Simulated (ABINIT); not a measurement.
HfB:

```
Hf B
1.0
     0.00000    2.31000    2.31000
     2.31000    0.00000    2.31000
     2.31000    2.31000    0.00000
Hf B
1 1
Direct
  0.50000 0.50000 0.50000
  0.00000 0.00000 0.00000
```

Base run:

* Program: ABINIT 10.8.3 (patched build)
* Functional: PBE
* Potentials or basis: JTH PAW PBE v2.0
* Cutoff: 517 eV
* k mesh: 10 × 10 × 10
* Occupations: fermi-dirac, width 0.05 eV
* Spin: spin-orbit coupling, no magnetisation

Its results: band gap on the k mesh none (metal or under the smearing width); pressure 30.2 GPa.

**Question.** The run is repeated on the same cell with these changes: spin from spin-orbit coupling, no magnetisation to no spin polarisation. What comes out?

**Answer.** Band gap on the k mesh none (metal or under the smearing width); pressure 30.8 GPa.

Caveats: the pressure on the cell as given is tens of GPa; spin-orbit coupling is left out, which moves the levels of the heavy elements (some runs).

Wall time of the runs with 2 atoms in the input: PBE band structure, 33 s; PBE band structure with spin-orbit coupling, 2.5 min. They ran on one thread of Arm Neoverse V1. Launch command: `abinit run.abi > log 2>&1`. This isn't a like-for-like benchmark. The hosts were shared, so the times are rough.
